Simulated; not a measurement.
# ZrPb4: from a guess to a relaxed structure

Aim: relax a trial structure of ZrPb4 and see where it ends.

Method: DFT PBE, scalar-relativistic, plane waves, PAW.

## Step 1: Starting point

It takes space group Im-3m (No. 229, cubic). The conventional cell has a = 6.602 Å, b = 6.602 Å, c = 6.602 Å, α = 90.00°, β = 90.00°, γ = 90.00°. Around Zr (site symmetry m-3m) lie 8 Pb at 2.86 Å. Pb (site symmetry -3m) is surrounded by 2 Zr at 2.86 Å.

Coordinates:

```cif
data_structure
_symmetry_space_group_name_H-M 'Im-3m'
_symmetry_Int_Tables_number 229
_cell_length_a 6.6024
_cell_length_b 6.6024
_cell_length_c 6.6024
_cell_angle_alpha 90.000
_cell_angle_beta 90.000
_cell_angle_gamma 90.000
_cell_volume 287.82
loop_
_atom_site_label
_atom_site_type_symbol
_atom_site_symmetry_multiplicity
_atom_site_Wyckoff_symbol
_atom_site_fract_x
_atom_site_fract_y
_atom_site_fract_z
_atom_site_occupancy
Zr1 Zr 2 a 0.00000 0.00000 0.00000 1
Pb1 Pb 8 c 0.25000 0.25000 0.75000 1
```

A structure generator made this guess: species swapped into a database cell of CrGa4 (Im-3m, No. 229), with Zr on the Cr sites and Pb on the Ga sites. Its size is a rough estimate.

## Step 2: A first look at the guess

Contents of input.yaml:

```yaml
crystal:
  lattice:
    - [-3.30122093, 3.30122093, 3.30122093]
    - [3.30122093, -3.30122093, 3.30122093]
    - [3.30122093, 3.30122093, -3.30122093]
  atoms:
    - { symbol: Zr, position: [0.0, 0.0, 0.0] }
    - { symbol: Pb, position: [0.0, 0.0, 0.5] }
    - { symbol: Pb, position: [0.0, 0.5, 0.0] }
    - { symbol: Pb, position: [0.5, 0.0, 0.0] }
    - { symbol: Pb, position: [0.5, 0.5, 0.5] }
basis:
  ecutwfc: 420
kpoints:
  mp_grid: { grid: [4, 4, 4] }
hamiltonian:
  xc: pbe
scf:
  occupations: { method: gaussian, width: 0.1 }
  lower_state_search: "off"
output:
  forces: true
  stress: true
  eigenvalues: true
```

Command:

```console
dft run input.yaml --threads 1 --pin off --max-ram 2048MiB --backend cpu --events-out ev --progress --plain --runs-dir out
```

Output, cut to the lines that bear on the results:

```text
[...]
SCF converged after 7 iterations
Free energy (F): -51808.611224 eV
[...]
E sigma→0 (E₀):  -51808.588831 eV
Entropy (-TS):   -0.044786 eV (-8.957 meV/atom)
Fermi energy:    11.566722 eV
[...]
--- Forces (eV/Å), atoms counted from 1 ---
  atom   1  Zr    -0.00000000     0.00000000    -0.00000000
  atom   2  Pb     0.00000000    -0.00000000    -0.00000000
  atom   3  Pb     0.00000000    -0.00000000     0.00000000
  atom   4  Pb     0.00000000    -0.00000000    -0.00000000
  atom   5  Pb     0.00000000    -0.00000000     0.00000000
[...]
--- Stress (GPa, compression-positive) ---
        9.697386       0.000000       0.000000
       -0.000000       9.697386       0.000000
        0.000000      -0.000000       9.697386
  P = ⅓ Tr σ = 9.6974 GPa (96.974 kbar)
--- Band table (eV; the first three rows and the last of 8) ---
[...]
```

Wall time 2.8 s (1 thread of Intel Xeon Platinum 8375C at 2.90GHz (Ice Lake), shared host); peak memory 0.46 GiB.

From the probe: pressure 9.7 GPa, largest force 0.00 eV/Å, gap on this mesh none (metal). A guess like this is first relaxed loosely on the coarse mesh.

## Step 3: Coarse relaxation

input.yaml: that of step 2 with these lines changed.

```diff
@@ -24 +24,6 @@
   eigenvalues: true
+relax:
+  adjacent_minimum: "off"
+  f_tol: 0.04
+  max_steps: 70
+  cell: { stress_tol: 0.4 }
```

Command:

```console
dft run input.yaml --threads 1 --pin off --max-ram 2048MiB --backend cpu --events-out ev --progress --plain --runs-dir out
```

Output:

```text
Warning: RAYON_NUM_THREADS=1 ignored (pool sized by the plan → 1); use --threads N
Engine: dft, x86_64-unknown-linux-gnu
Pseudopotentials: kind: paw
Pseudopotential: Zr, paw, valence charge 12, recommended cutoff 420 eV (normal), Zr.paw
Pseudopotential: Pb, paw, valence charge 14, recommended cutoff 420 eV (normal), Pb.paw
Functional definition: PBE
  parameter kappa = 0.804
  parameter beta = 0.06672455060314922
  exchange = pbe_x(kappa = kappa, mu = beta*pi^2/3)
  correlation = pbe_c(beta = beta)
Crystal: 5 atoms, lattice volume = 143.908 Å³
Basis set: ecut = 420 eV, 2779 PW (Γ), exchange–correlation on 80×80×80 points (8 copies of the dense FFT grid, shifted against one another)
Bands: 41, of which v1, the nominal top of the filled ones, is band 34 counted from 1 (33 counted from 0)
Symmetry: 48 space group operations
Space group: Im-3m (ITA 229), of the structure as read, at distance tolerance 5.2e-5 Å
k-points: 8 of 64
Non-local potential: Zr, projectors of the file, l = 0: 3, l = 1: 2, l = 2: 2, l = 3: 2
Non-local potential: Pb, projectors of the file, l = 0: 2, l = 1: 2, l = 2: 2, l = 3: 2
PAW form: soft (Blöchl's): semilocal exchange-correlation on the pseudo side does not see the compensation charge
PAW one-centre angular grid: Zr, 590 points (default); XC on 64 Gauss nodes
PAW one-centre angular grid: Pb, 590 points (default); XC on 64 Gauss nodes
Initial density: superposition of atomic densities (neutral atoms: chi_scale 0, normalization atom), corrected by the library's trained network
Initial wavefunctions: pseudopotential atomic-orbital guess
Functional: x = pbe(κ = 0.804, μ = 0.2195149727645171), c = pbe(β = 0.06672455060314922)
SCF iter   1: F=—  HF=-51808.640749 eV  |F-HF|=—  |Δ(HF+E_count)|=         —  Δρ=6.04e-3  dr2=1.82e-1  ethr=1.77e-3  ⟨swp⟩=8.0  Hψ=1405  notcnv=0
preconditioner: auto → LDOS  [metal: Δε(μ)=0.046 eV  Ē_g=15.087 eV  σ=0.100 eV  W_gap=0.25  n_scr=42 (ndim 8)  ℏωp=24.0 eV  f_vac=0.011  D(μ)=8.06/eV (n_scr^D=78)  β→1.0]
SCF iter   2: F=—  HF=-51808.615515 eV  |F-HF|=—  |Δ(HF+E_count)|=   2.52e-2  Δρ=2.51e-3  dr2=3.09e-2  ethr=2.68e-4  ⟨swp⟩=2.0  Hψ=417  notcnv=0  defer=4
preconditioner: auto → Kerker (q_TF=auto, 2.408 Å⁻¹)  [metal: Δε(μ)=0.038 eV  Ē_g=15.037 eV  σ=0.100 eV  W_gap=0.21  n_scr=42 (ndim 8)  ℏωp=24.0 eV  f_vac=0.007  D(μ)=8.43/eV (n_scr^D=78)  β→0.5]
SCF iter   3: F=—  HF=-51808.610812 eV  |F-HF|=—  |Δ(HF+E_count)|=   4.70e-3  Δρ=1.08e-3  dr2=7.13e-4  ethr=4.54e-5  ⟨swp⟩=2.0  Hψ=365  notcnv=0  defer=4
SCF iter   4: F=—  HF=-51808.611230 eV  |F-HF|=—  |Δ(HF+E_count)|=   4.19e-4  Δρ=1.78e-4  dr2=1.57e-4  ethr=1.05e-6  ⟨swp⟩=2.1  Hψ=591  notcnv=0  defer=4
SCF iter   5: F=—  HF=-51808.611220 eV  |F-HF|=—  |Δ(HF+E_count)|=   1.04e-5  Δρ=4.85e-5  dr2=5.14e-6  ethr=2.31e-7  ⟨swp⟩=2.0  Hψ=367  notcnv=0  defer=4
SCF iter   6: F=—  HF=-51808.611224 eV  |F-HF|=—  |Δ(HF+E_count)|=   3.90e-6  Δρ=1.37e-5  dr2=8.82e-7  ethr=7.56e-9  ⟨swp⟩=2.0  Hψ=566  notcnv=0  defer=5
SCF iter   7: F=-51808.611224 eV  HF=-51808.611224 eV  |F-HF|=5.76e-9  |Δ(HF+E_count)|=   3.63e-8  Δρ=4.39e-6  dr2=6.46e-8  ethr=1.47e-10  ⟨swp⟩=9.2  Hψ=1639  notcnv=0
SCF 1 converged in 7 iterations: F = -51808.611224 eV  dr2 = 6.46e-8
relax step   1: F+E_penalty+E_count = -51808.61122383 eV  Δ(F+E_penalty+E_count) = +0.000e0 eV  max|allowed force component| = 3.723e-29 eV/Å  Δτ_max = 0.0000 Å  P = +9.697 GPa  Ω = 143.908 Å³  (7 SCF iters, dr2 threshold 1.00e-7 eV, accepted)
Crystal: 5 atoms, lattice volume = 165.997 Å³
Basis set: ecut = 420 eV, 3151 PW (Γ), exchange–correlation on 80×80×80 points (8 copies of the dense FFT grid, shifted against one another)
Initial density: handed on by an earlier stage of this run
Initial wavefunctions: those handed on with the density
iter 1 solved again at ethr=2.28e-3 eV; its pass at ethr=3.10e-3 eV (dr2=1.55e0 eV) is discarded
SCF iter   1: F=—  HF=-51809.528654 eV  |F-HF|=—  |Δ(HF+E_count)|=         —  Δρ=1.46e-2  dr2=1.56e0  ethr=2.28e-3  ⟨swp⟩=1.0  Hψ=1972  notcnv=0
preconditioner: auto → LDOS  [insulator: Δε(μ)=0.161 eV  Ē_g=14.841 eV  σ=0.100 eV  W_gap=0.75  n_scr=42 (ndim 8)  ℏωp=22.3 eV  f_vac=0.032  D(μ)=4.44/eV (n_scr^D=18)  ε∞_Penn≈3.3  β→1.0]
SCF iter   2: F=—  HF=-51809.234786 eV  |F-HF|=—  |Δ(HF+E_count)|=   2.94e-1  Δρ=3.72e-3  dr2=1.41e-2  ethr=2.28e-3  ⟨swp⟩=3.1  Hψ=457  notcnv=0
SCF iter   3: F=—  HF=-51809.239019 eV  |F-HF|=—  |Δ(HF+E_count)|=   4.23e-3  Δρ=1.35e-3  dr2=4.39e-3  ethr=2.07e-5  ⟨swp⟩=2.0  Hψ=665  notcnv=0  defer=2
SCF iter   4: F=—  HF=-51809.238348 eV  |F-HF|=—  |Δ(HF+E_count)|=   6.72e-4  Δρ=3.10e-4  dr2=4.79e-4  ethr=6.46e-6  ⟨swp⟩=2.5  Hψ=596  notcnv=0  defer=2
SCF iter   5: F=—  HF=-51809.238315 eV  |F-HF|=—  |Δ(HF+E_count)|=   3.21e-5  Δρ=9.00e-5  dr2=1.72e-5  ethr=7.04e-7  ⟨swp⟩=2.2  Hψ=424  notcnv=0  defer=2
SCF iter   6: F=—  HF=-51809.238321 eV  |F-HF|=—  |Δ(HF+E_count)|=   5.94e-6  Δρ=3.38e-5  dr2=2.62e-6  ethr=2.53e-8  ⟨swp⟩=2.0  Hψ=591  notcnv=0  defer=2
SCF iter   7: F=-51809.238322 eV  HF=-51809.238322 eV  |F-HF|=2.05e-7  |Δ(HF+E_count)|=   5.28e-7  Δρ=6.76e-6  dr2=3.14e-7  ethr=7.35e-10  ⟨swp⟩=9.5  Hψ=1549  notcnv=0
SCF 2 converged in 7 iterations: F = -51809.238322 eV  dr2 = 3.14e-7
relax step   2: F+E_penalty+E_count = -51809.23832172 eV  Δ(F+E_penalty+E_count) = -6.271e-1 eV  max|allowed force component| = 1.326e-28 eV/Å  Δτ_max = 0.0000 Å  P = +0.517 GPa  Ω = 165.997 Å³  energy of the carried Pulay correction = -2.804e-3 eV  (7 SCF iters, dr2 threshold 5.00e-7 eV, accepted)
Crystal: 5 atoms, lattice volume = 167.444 Å³
Basis set: ecut = 420 eV, 3319 PW (Γ), exchange–correlation on 80×80×80 points (8 copies of the dense FFT grid, shifted against one another)
iter 1 solved again at ethr=7.10e-6 eV; its pass at ethr=3.10e-3 eV (dr2=4.83e-3 eV) is discarded
SCF iter   1: F=—  HF=-51809.241851 eV  |F-HF|=—  |Δ(HF+E_count)|=         —  Δρ=8.42e-4  dr2=5.33e-3  ethr=7.10e-6  ⟨swp⟩=2.0  Hψ=1491  notcnv=0
preconditioner: auto → LDOS  [insulator: Δε(μ)=0.183 eV  Ē_g=14.524 eV  σ=0.100 eV  W_gap=0.80  n_scr=42 (ndim 8)  ℏωp=22.2 eV  f_vac=0.018  D(μ)=4.20/eV (n_scr^D=18)  ε∞_Penn≈3.3  β→1.0]
SCF iter   2: F=—  HF=-51809.241008 eV  |F-HF|=—  |Δ(HF+E_count)|=   8.43e-4  Δρ=2.04e-4  dr2=4.19e-5  ethr=7.10e-6  ⟨swp⟩=2.0  Hψ=374  notcnv=0
SCF iter   3: F=—  HF=-51809.240990 eV  |F-HF|=—  |Δ(HF+E_count)|=   1.75e-5  Δρ=7.51e-5  dr2=1.39e-5  ethr=7.35e-10  ⟨swp⟩=9.1  Hψ=1853  notcnv=0
SCF iter   4: F=—  HF=-51809.240988 eV  |F-HF|=—  |Δ(HF+E_count)|=   2.48e-6  Δρ=2.13e-5  dr2=2.66e-6  ethr=2.04e-8  ⟨swp⟩=2.0  Hψ=505  notcnv=0
SCF iter   5: F=-51809.240987 eV  HF=-51809.240988 eV  |F-HF|=2.21e-8  |Δ(HF+E_count)|=   2.58e-7  Δρ=4.33e-6  dr2=7.18e-8  ethr=7.35e-10  ⟨swp⟩=3.2  Hψ=1121  notcnv=0
SCF 3 converged in 5 iterations: F = -51809.240987 eV  dr2 = 7.18e-8
relax step   3: F+E_penalty+E_count = -51809.24098749 eV  Δ(F+E_penalty+E_count) = -2.666e-3 eV  max|allowed force component| = 2.802e-28 eV/Å  Δτ_max = 0.0000 Å  P = +0.114 GPa  Ω = 167.444 Å³  energy of the carried Pulay correction = -2.974e-3 eV  (5 SCF iters, dr2 threshold 5.00e-7 eV, accepted)
Basis set: ecut = 420 eV, 3319 PW (Γ), exchange–correlation on 90×90×90 points (8 copies of the dense FFT grid, shifted against one another)
Initial wavefunctions: pseudopotential atomic-orbital guess (no wavefunctions were taken with the density)
iter 1 solved again at ethr=3.14e-8 eV; its pass at ethr=3.10e-3 eV (dr2=2.13e-5 eV) is discarded
SCF iter   1: F=—  HF=-51809.243561 eV  |F-HF|=—  |Δ(HF+E_count)|=         —  Δρ=1.67e-4  dr2=8.53e-6  ethr=3.14e-8  ⟨swp⟩=3.9  Hψ=2362  notcnv=0
preconditioner: auto → LDOS  [insulator: Δε(μ)=0.171 eV  Ē_g=14.508 eV  σ=0.100 eV  W_gap=0.77  n_scr=42 (ndim 8)  ℏωp=22.2 eV  f_vac=0.018  D(μ)=4.39/eV (n_scr^D=18)  ε∞_Penn≈3.3  β→1.0]
SCF iter   2: F=—  HF=-51809.243608 eV  |F-HF|=—  |Δ(HF+E_count)|=   4.75e-5  Δρ=4.36e-5  dr2=2.32e-6  ethr=1.25e-8  ⟨swp⟩=2.0  Hψ=568  notcnv=0
SCF iter   3: F=—  HF=-51809.243690 eV  |F-HF|=—  |Δ(HF+E_count)|=   8.19e-5  Δρ=1.03e-5  dr2=1.12e-7  ethr=3.41e-9  ⟨swp⟩=2.0  Hψ=565  notcnv=0
SCF iter   4: F=-51809.243690 eV  HF=-51809.243690 eV  |F-HF|=5.02e-10  |Δ(HF+E_count)|=   3.59e-9  Δρ=1.57e-6  dr2=2.97e-9  ethr=4.71e-12  ⟨swp⟩=4.9  Hψ=1631  notcnv=0
SCF 4 converged in 4 iterations: F = -51809.243690 eV  dr2 = 2.97e-9
relax step   4: F+E_penalty+E_count = -51809.24369017 eV  Δ(F+E_penalty+E_count) = -2.703e-3 eV  max|allowed force component| = 2.617e-28 eV/Å  Δτ_max = 0.0000 Å  P = +0.110 GPa  Ω = 167.444 Å³  stress off target by 1.10e-1 GPa  SCF on the basis re-selected at this cell (its energy is not comparable with the rows above)  (4 SCF iters)
basis re-selected at this cell: Δ(F+E_penalty+E_count) = -2.703e-3 eV, ΔP = -0.004 GPa vs the last step (what re-selecting the basis moved, of the pressure what is left beyond the Pulay correction that the steps carried, after the strain that the cell walked since its last selection, with what the two solves' SCF thresholds leave and, on support functions, any second-order correction that the steps lacked; it is no measure of the basis error at this ecutwfc). The dense FFT grid was sized anew with the basis: this SCF ran on 45×45×45 points, the steps before it on 40×40×40, so part of this shift can come from that change (see relax.cell in the input reference). This SCF's stress stands 1.10e-1 GPa from its target on what of the cell is left free (relax.cell.stress_tol is 4.00e-1 GPa) and its largest allowed force component is 2.62e-28 eV/Å (relax.f_tol is 4.00e-2 eV/Å): within both
SCF converged after 4 iterations
Free energy (F): -51809.243690 eV
Harris-Foulkes:  -51809.243690 eV  (|F-HF|=5.02e-10)
Internal energy: -51809.221754 eV  (E = F + TS)
E sigma→0 (E₀):  -51809.232722 eV
Entropy (-TS):   -0.021936 eV (-4.387 meV/atom)
Fermi energy:    9.408098 eV
--- Per-component energies (eV) ---
  E_band       = -395.138855
  E_kinetic    = 1491.270152
  E_local      = -5663.009510  (includes V_loc(G=0)·N_el)
  E_nonlocal   = 1478.927497
  E_hartree    = 2223.175819
  E_xc         = -1041.562246
  E_vxc        = -717.277616  (∫ρ·V_xc dr)
  E_paw        = -44583.438960  (= ΣΔE_a)
  E_vpaw       = -1431.405872  (= ΣTr[D̂ρ^β])
  E_aug_tail   = 0.000204  (compensation charges beyond the density's cutoff)
  E_ewald      = -5714.584711
  E_smearing   = -0.021936  (= −TS)
  E_closure    = 0.000000  (closes the sum)
  Σ components = -51809.243690   (vs F -51809.243690, Δ=0.00e0)
--- Forces (eV/Å), atoms counted from 1 ---
  atom   1  Zr     0.00000000    -0.00000000     0.00000000
  atom   2  Pb    -0.00000000     0.00000000     0.00000000
  atom   3  Pb    -0.00000000     0.00000000    -0.00000000
  atom   4  Pb    -0.00000000     0.00000000    -0.00000000
  atom   5  Pb    -0.00000000     0.00000000    -0.00000000
  max |Σ_I F_I| component: 1.00e-27 eV/Å
--- Stress (GPa, compression-positive) ---
        0.110101       0.000000       0.000000
        0.000000       0.110101       0.000000
       -0.000000       0.000000       0.110101
  P = ⅓ Tr σ = 0.1101 GPa (1.101 kbar)
--- Band table (eV; the first three rows and the last of 8) ---
  k-point 0: bands = ["-40.0856", "-18.1578", "-18.1578", "-18.1578", "-7.7895", "-7.7895", "-7.7081", "-7.6805", "-7.6805", "-7.6565", "-7.6565", "-7.6565", "-7.5893", "-7.5893", "-7.5893", "-7.5627", "-7.5627", "-7.5627", "-7.4843", "-7.4843", "-7.4843", "-7.3497", "-7.3497", "-7.3497", "-1.3465", "1.7974", "1.7974", "1.7974", "7.2094", "7.2094", "7.2094", "7.6240", "7.6240", "7.6240", "9.5708", "9.5708", "11.4196", "11.4196", "11.4196", "12.2137", "12.8340"]
  k-point 1: bands = ["-40.0855", "-18.1653", "-18.1617", "-18.1581", "-7.7671", "-7.7328", "-7.6788", "-7.6711", "-7.6582", "-7.6505", "-7.6235", "-7.6231", "-7.5924", "-7.5872", "-7.5809", "-7.5719", "-7.5585", "-7.5575", "-7.5086", "-7.4940", "-7.4925", "-7.4161", "-7.3812", "-7.3807", "-0.9841", "1.2242", "1.6131", "1.7611", "6.6218", "7.1944", "7.4995", "7.5677", "7.7883", "8.6237", "9.5953", "9.9875", "10.8006", "10.9477", "11.3788", "11.9566", "11.9905"]
  k-point 2: bands = ["-40.0853", "-18.1727", "-18.1655", "-18.1584", "-7.7176", "-7.7164", "-7.6476", "-7.6323", "-7.6294", "-7.5999", "-7.5873", "-7.5809", "-7.5808", "-7.5795", "-7.5689", "-7.5667", "-7.5654", "-7.5631", "-7.5448", "-7.5256", "-7.5117", "-7.5093", "-7.4263", "-7.4243", "-0.1164", "0.1495", "1.4508", "1.7287", "6.1796", "7.0832", "7.7617", "7.8478", "8.3153", "9.1960", "9.2540", "10.6095", "11.0612", "11.1085", "11.1390", "11.3751", "11.6892"]
  k-point 7: bands = ["-40.0850", "-18.1732", "-18.1732", "-18.1732", "-7.7701", "-7.7701", "-7.7701", "-7.6582", "-7.6582", "-7.6582", "-7.5659", "-7.5659", "-7.5659", "-7.5629", "-7.5629", "-7.5629", "-7.5170", "-7.5170", "-7.5170", "-7.4900", "-7.4853", "-7.4853", "-7.3413", "-7.3413", "0.5158", "0.5158", "0.5158", "3.6829", "4.7821", "5.5517", "5.5517", "7.1463", "7.1463", "7.1463", "10.9368", "10.9368", "11.6913", "11.6913", "11.6913", "14.5942", "14.5942"]
--- Relaxed structure (3 steps of the walk, 3 accepted, 1 SCFs on fresh bases) ---
  F+E_penalty+E_count = -51809.24369017 eV   max|allowed force component| = 2.617e-28 eV/Å   (the final SCF, on the basis selected at the relaxed cell)
  cell:  # Å, volume = 167.4440 Å³
    - [-3.4721876426086395, 3.4721876426086395, 3.4721876426086395]
    - [3.4721876426086395, -3.4721876426086395, 3.4721876426086395]
    - [3.4721876426086395, 3.4721876426086395, -3.4721876426086395]
  atoms:
    - { symbol: Zr, position: [-3.524704039483124e-36, 3.372777141524485e-36, -3.980484734000176e-36] }
    - { symbol: Pb, position: [0.0, 0.0, 0.5000000000000001] }
    - { symbol: Pb, position: [0.0, 0.5000000000000001, 0.0] }
    - { symbol: Pb, position: [0.5000000000000001, 0.0, 0.0] }
    - { symbol: Pb, position: [0.5000000000000001, 0.5000000000000001, 0.5000000000000001] }
```

Wall time 13 s (1 thread of Intel Xeon Platinum 8375C at 2.90GHz (Ice Lake), shared host); peak memory 0.51 GiB.

The steps of the relaxation:

| step | E - E(step 1) (eV/cell) | largest force component (eV/Å) | pressure (GPa) | volume (Å³) |
| --- | --- | --- | --- | --- |
| 1 | 0.0000 | 0.0000 | 9.70 | 143.91 |
| 2 | -0.6271 | 0.0000 | 0.52 | 166.00 |
| 3 | -0.6298 | 0.0000 | 0.11 | 167.44 |
| 4 | -0.6325 | 0.0000 | 0.11 | 167.44 |

Step 1 is the start. Step 4 repeats the geometry before it on a plane-wave basis chosen anew for that cell, so its energy need not be comparable with the rows above.

Lengths and angles in the start's conventional setting:

|  | before | after | change |
| --- | --- | --- | --- |
| a (Å) | 6.602 | 6.944 | +5.2 % |
| b (Å) | 6.602 | 6.944 | +5.2 % |
| c (Å) | 6.602 | 6.944 | +5.2 % |
| volume (Å³/atom) | 28.78 | 33.49 | +16.4 % |
| shortest distance (Å) | 2.859 | 3.007 | +5.2 % |
| space group (0.01 Å) | Im-3m | Im-3m | same |

Forces and stress were held to the start's 48 operations: a distortion of lower symmetry was not tested.

(Part 1 of 2 ends here.)
